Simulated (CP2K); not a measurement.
# SiHCl3 (trichlorosilane): PBE/TZV2P-MOLOPT-PBE-GTH (core potential)

Aim: the energy change on altering one bond length of SiHCl3 (trichlorosilane) at PBE/TZV2P-MOLOPT-PBE-GTH (core potential), from 2 runs. 

The calculation is run with CP2K 2026.2.

1 further run of the same task is left out (set aside as unsound or not needed).

**Experimental background.**

From NIST CCCBDB, for the gas: dipole moment 0.86 D.

How close the calculation comes is told below.

### Step 1. The system as given

The species is SiHCl3 (5 atoms), meant as a singlet with charge 0. SMILES: `Cl[SiH](Cl)Cl`. Geometry: relaxed at PBE0-D4/def2-TZVP.

Bond lengths: Cl1–Si2 2.030 Å, Si2–Cl3 2.030 Å, Si2–Cl4 2.030 Å, Si2–H5 1.469 Å. Angles: Cl1–Si2–Cl3 109.5°, Cl1–Si2–Cl4 109.5°, Cl3–Si2–Cl4 109.5°, Cl1–Si2–H5 109.5°, Cl3–Si2–H5 109.4°, Cl4–Si2–H5 109.4°.

### Step 2. The energy at PBE/TZV2P-MOLOPT-PBE-GTH (core potential)

Contents of calc.inp:

```
&global
  project calc
  run_type ENERGY
  print_level MEDIUM
&end global

&force_eval
  method Quickstep
  &dft
    basis_set_file_name BASIS_MOLOPT_UZH
    potential_file_name POTENTIAL_UZH
    charge 0
    multiplicity 1
    &qs
      method GPW
      eps_default 1.0E-10
    &end qs
    &mgrid
      cutoff 400
      rel_cutoff 50
      ngrids 4
    &end mgrid
    &poisson
      periodic NONE
      poisson_solver MULTIPOLE
    &end poisson
    &scf
      scf_guess ATOMIC
      eps_scf 1.0E-06
      max_scf 30
      &ot ON
        minimizer DIIS
        preconditioner FULL_SINGLE_INVERSE
      &end ot
      &outer_scf
        eps_scf 1.0E-06
        max_scf 5
      &end outer_scf
    &end scf
    &xc
      &xc_functional PBE
      &end xc_functional
    &end xc
    &print
      &moments
        periodic F
        reference COM
        max_moment 1
      &end moments
      &mo_cubes
        nlumo 1
        nhomo -1
        write_cube F
      &end mo_cubes
      &hirshfeld OFF
      &end hirshfeld
    &end print
  &end dft
  &subsys
    &cell
      abc [angstrom] 9.8 10.1 9.6
      periodic NONE
    &end cell
    &coord
      Cl     6.321120     4.096980     5.929900
      Si     4.548890     4.655720     5.113460
      Cl     4.647890     6.602110     4.546730
      Cl     4.154170     3.497890     3.493830
      H      3.478880     4.489350     6.106170
    &end coord
    &kind Cl
      basis_set TZV2P-MOLOPT-PBE-GTH-q7
      potential GTH-PBE-q7
    &end kind
    &kind Si
      basis_set TZV2P-MOLOPT-PBE-GTH-q4
      potential GTH-PBE-q4
    &end kind
    &kind H
      basis_set TZV2P-MOLOPT-PBE-GTH-q1
      potential GTH-PBE-q1
    &end kind
  &end subsys
&end force_eval
```

The run is started by

```
OMP_NUM_THREADS=1 cp2k.psmp -i calc.inp > calc.out 2>&1
```

The program printed:

```text
CP2K| version string:                                       CP2K version 2026.2
 CP2K| Input file name                                                  calc.inp

 GLOBAL| Basis set file name                                    BASIS_MOLOPT_UZH
 GLOBAL| Potential file name                                       POTENTIAL_UZH
 GLOBAL| Coordinate file name                                      __STD_INPUT__
 GLOBAL| Method name                                                        CP2K
 GLOBAL| Project name                                                       calc
 GLOBAL| Run type                                                         ENERGY
 GLOBAL| FFT library                                                       FFTW3
 GLOBAL| Diagonalization library                                       ScaLAPACK
 GLOBAL| Global print level                                               MEDIUM
 GLOBAL| Total number of message passing processes                             1
 GLOBAL| Number of threads for this process                                    1
 GLOBAL| CPU model name                                                  UNKNOWN

 CELL| Volume [angstrom^3]:                                           950.208000
 CELL| Vector a [angstrom]:       9.800     0.000     0.000   |a| =     9.800000
 CELL| Vector b [angstrom]:       0.000    10.100     0.000   |b| =    10.100000
 CELL| Vector c [angstrom]:       0.000     0.000     9.600   |c| =     9.600000
 CELL| Angle (b,c), alpha [degree]:                                    90.000000
 CELL| Angle (a,c), beta  [degree]:                                    90.000000
 CELL| Angle (a,b), gamma [degree]:                                    90.000000
 CELL| Numerically orthorhombic:                                             YES
 CELL| Periodicity                                                          NONE

 GENERATE|  Preliminary Number of Bonds generated:                             0
 GENERATE|  Achieved consistency in connectivity generation.

 PW_GRID| Information for grid number                                          1
 PW_GRID| Cutoff [a.u.]                                                     31.2
 PW_GRID| spherical cutoff:                                                   NO
 PW_GRID|   Bounds   1              0      49                Points:          50
 PW_GRID|   Bounds   2              0      49                Points:          50
 PW_GRID|   Bounds   3              0      49                Points:          50
 PW_GRID| Volume element (a.u.^3)  0.5130E-01     Volume (a.u.^3)      6412.3215
 PW_GRID| Grid span                                                    HALFSPACE

 DFT| Spin restricted Kohn-Sham (RKS) calculation                            RKS
 DFT| Multiplicity                                                             1
 DFT| Number of spin states                                                    1
 DFT| Charge                                                                   0
 DFT| Self-interaction correction (SIC)                                       NO
 DFT| Cutoffs: density                                              1.000000E-10
 DFT|          gradient                                             1.000000E-10
 DFT|          tau                                                  1.000000E-10
 DFT|          cutoff_smoothing_range                               0.000000E+00
 DFT| XC density smoothing                                                  NONE
 DFT| XC derivatives                                                          PW

 FUNCTIONAL| PBE:

 QS| Method:                                                                 GPW
 QS| Density plane wave grid type                        NON-SPHERICAL FULLSPACE
 QS| Number of grid levels:                                                    4
 QS| Density cutoff [a.u.]:                                                200.0
 QS| Multi grid cutoff [a.u.]: 1) grid level                               200.0
 QS|                           2) grid level                                66.7
 QS|                           3) grid level                                22.2
 QS|                           4) grid level                                 7.4
 QS| Grid level progression factor:                                          3.0
 QS| Relative density cutoff [a.u.]:                                        25.0
 QS| Interaction thresholds: eps_pgf_orb:                                1.0E-05
 QS|                         eps_filter_matrix:                          0.0E+00
 QS|                         eps_core_charge:                            1.0E-12
 QS|                         eps_rho_gspace:                             1.0E-10
 QS|                         eps_rho_rspace:                             1.0E-10
 QS|                         eps_gvg_rspace:                             1.0E-05
 QS|                         eps_ppl:                                    1.0E-02
 QS|                         eps_ppnl:                                   1.0E-07

 ATOMIC KIND INFORMATION

  1. Atomic kind: Cl                                    Number of atoms:       3

     Orbital Basis Set                                   TZV2P-MOLOPT-PBE-GTH-q7

       Number of orbital shell sets:                                           1
       Number of orbital shells:                                               9
       Number of primitive Cartesian functions:                                4
[... 142 lines left out ...]
  Step     Update method      Time    Convergence         Total energy    Change
[... 1 line left out ...]
  Decoupling Energy:                                               0.0009507235
[... 1 line left out ...]
  Decoupling Energy:                                               0.0000637014
[... 1 line left out ...]
  Decoupling Energy:                                               0.0000135761
[... 1 line left out ...]
  Decoupling Energy:                                               0.0000527206
[... 1 line left out ...]
  Decoupling Energy:                                              -0.0000013373
[... 1 line left out ...]
  Decoupling Energy:                                               0.0000062900
[... 1 line left out ...]
  Decoupling Energy:                                               0.0000035646
[... 1 line left out ...]
  Decoupling Energy:                                              -0.0000006130
[... 1 line left out ...]
  Decoupling Energy:                                              -0.0000000782
[... 1 line left out ...]
  Decoupling Energy:                                               0.0000002152
[... 1 line left out ...]
  Decoupling Energy:                                               0.0000000800
    11 OT DIIS     0.80E-01    1.2     0.00031300       -49.5983123301 -4.89E-05
  Decoupling Energy:                                               0.0000000426
    12 OT DIIS     0.80E-01    1.2     0.00016576       -49.5983338440 -2.15E-05
  Decoupling Energy:                                              -0.0000000089
    13 OT DIIS     0.80E-01    1.1     0.00009180       -49.5983402835 -6.44E-06
  Decoupling Energy:                                              -0.0000000142
    14 OT DIIS     0.80E-01    1.1     0.00005393       -49.5983422314 -1.95E-06
  Decoupling Energy:                                              -0.0000000015
    15 OT DIIS     0.80E-01    1.2     0.00003127       -49.5983429767 -7.45E-07
  Decoupling Energy:                                              -0.0000000069
    16 OT DIIS     0.80E-01    1.2     0.00002066       -49.5983431545 -1.78E-07
  Decoupling Energy:                                              -0.0000000054
    17 OT DIIS     0.80E-01    1.1     0.00001258       -49.5983432378 -8.33E-08
  Decoupling Energy:                                              -0.0000000105
    18 OT DIIS     0.80E-01    1.1     0.00000776       -49.5983432701 -3.23E-08
  Decoupling Energy:                                              -0.0000000115
    19 OT DIIS     0.80E-01    1.2     0.00000513       -49.5983432807 -1.05E-08
  Decoupling Energy:                                              -0.0000000127
    20 OT DIIS     0.80E-01    1.2     0.00000362       -49.5983432850 -4.31E-09
  Decoupling Energy:                                              -0.0000000124
    21 OT DIIS     0.80E-01    1.1     0.00000221       -49.5983432873 -2.31E-09
  Decoupling Energy:                                              -0.0000000125
    22 OT DIIS     0.80E-01    1.2     0.00000144       -49.5983432881 -8.49E-10
  Decoupling Energy:                                              -0.0000000125
    23 OT DIIS     0.80E-01    1.2     0.00000096       -49.5983432885 -3.91E-10

  *** SCF run converged in    23 steps ***

  Electronic density on regular grids:        -26.0000000000        0.0000000000
  Core density on regular grids:               25.9999999974       -0.0000000026
  Total charge density on r-space grids:       -0.0000000026
  Total charge density g-space grids:          -0.0000000026

  Overlap energy of the core charge distribution:               0.00000001752702
  Self energy of the core charge distribution:               -112.76972987093582
  Core Hamiltonian energy:                                     25.90129231839718
  Hartree energy:                                              47.60190042701561
  Exchange-correlation energy:                                -10.33180618053033

  Total energy:                                               -49.59834328852635

  outer SCF iter =    1 RMS gradient =   0.96E-06 energy =        -49.5983432885
  outer SCF loop converged in   1 iterations or   23 steps

 !-----------------------------------------------------------------------------!
                     Mulliken Population Analysis

 #  Atom  Element  Kind  Atomic population                           Net charge
       1     Cl       1          7.231024                             -0.231024
       2     Si       2          3.248345                              0.751655
       3     Cl       1          7.229897                             -0.229897
       4     Cl       1          7.231386                             -0.231386
       5     H        3          1.059348                             -0.059348
 # Total charge                             26.000000                 -0.000000

 !-----------------------------------------------------------------------------!

 ELECTRIC/MAGNETIC MOMENTS
  Reference Point [Bohr]              9.31141004      8.90936809      8.99941901
  Charges
    Electronic=    -26.00000000    Core=    26.00000000    Total=     0.00000000
  Dipoles are based on the traditional operator.
  Dipole moment [Debye]
    X= -0.5520880E+00 Y= -0.7115568E-01 Z=  0.5167385E+00  Total=      0.7595282

  Eigenvalues of the occupied subspace spin            1
 ---------------------------------------------
      -0.80584865     -0.77247982     -0.77223491     -0.50505494
      -0.39451538     -0.39434577     -0.38870251     -0.32569472
      -0.32559512     -0.30598702     -0.30580322     -0.30151610
      -0.29209683
 Fermi Energy [eV] :   -7.948359

  Using OT eigensolver for additional unoccupied orbitals spin            1
  Lowest Eigenvalues of the unoccupied subspace spin            1
 -----------------------------------------------------
 OT| Eigensolver reached convergence in 73 iterations
      -0.04160678

 HOMO - LUMO gap [eV] :    6.816181

 ENERGY| Total FORCE_EVAL ( QS ) energy [hartree]            -49.598343288526351

 MEMORY| Estimated peak process memory [MiB]                                 771

 -------------------------------------------------------------------------------
 ----                             MULTIGRID INFO                            ----
 -------------------------------------------------------------------------------
 count for grid        1:           9143          cutoff [a.u.]          200.00
 count for grid        2:          17926          cutoff [a.u.]           66.67
 count for grid        3:          10774          cutoff [a.u.]           22.22
 count for grid        4:           4428          cutoff [a.u.]            7.41
 total gridlevel count  :          42271

 -------------------------------------------------------------------------------
 -                                                                             -
 -                                T I M I N G                                  -
 -                                                                             -
 -------------------------------------------------------------------------------
 SUBROUTINE                       CALLS  ASD         SELF TIME        TOTAL TIME
                                MAXIMUM       AVERAGE  MAXIMUM  AVERAGE  MAXIMUM
 CP2K                                 1  1.0    0.060    0.060   27.720   27.720
 qs_energies                          1  2.0    0.000    0.000   27.293   27.293
 scf_env_do_scf                       1  3.0    0.000    0.000   26.640   26.640
 scf_env_do_scf_inner_loop           23  4.0    0.002    0.002   25.525   25.525
 qs_ks_update_qs_env                 24  5.0    0.000    0.000   23.224   23.224
 rebuild_ks_matrix                   23  6.0    0.000    0.000   23.222   23.222
 qs_ks_build_kohn_sham_matrix        23  7.0    0.003    0.003   23.222   23.222
 qs_vxc_create                       23  8.0    0.000    0.000   18.998   18.998
 xc_vxc_pw_create                    23  9.0    0.192    0.192   18.998   18.998
 xc_rho_set_and_dset_create          23 10.0    0.133    0.133   13.207   13.207
 fft_wrap_pw1pw2                    397 10.3    0.006    0.006   12.994   12.994
 fft_wrap_pw1pw2_200                256 11.8    0.083    0.083   12.480   12.480
 xc_functional_eval                  23 11.0    0.000    0.000   10.077   10.077
 pbe_lda_eval                        23 12.0   10.077   10.077   10.077   10.077
 fft3d_s                            398 12.3    7.818    7.818    7.827    7.827
 -------------------------------------------------------------------------------

 -------------------------------------------------------------------------------
```

Wall time 28 s (1 thread of Arm Neoverse V1, shared host); peak memory 0.75 GiB.

(Continued in part 2 of 2.)
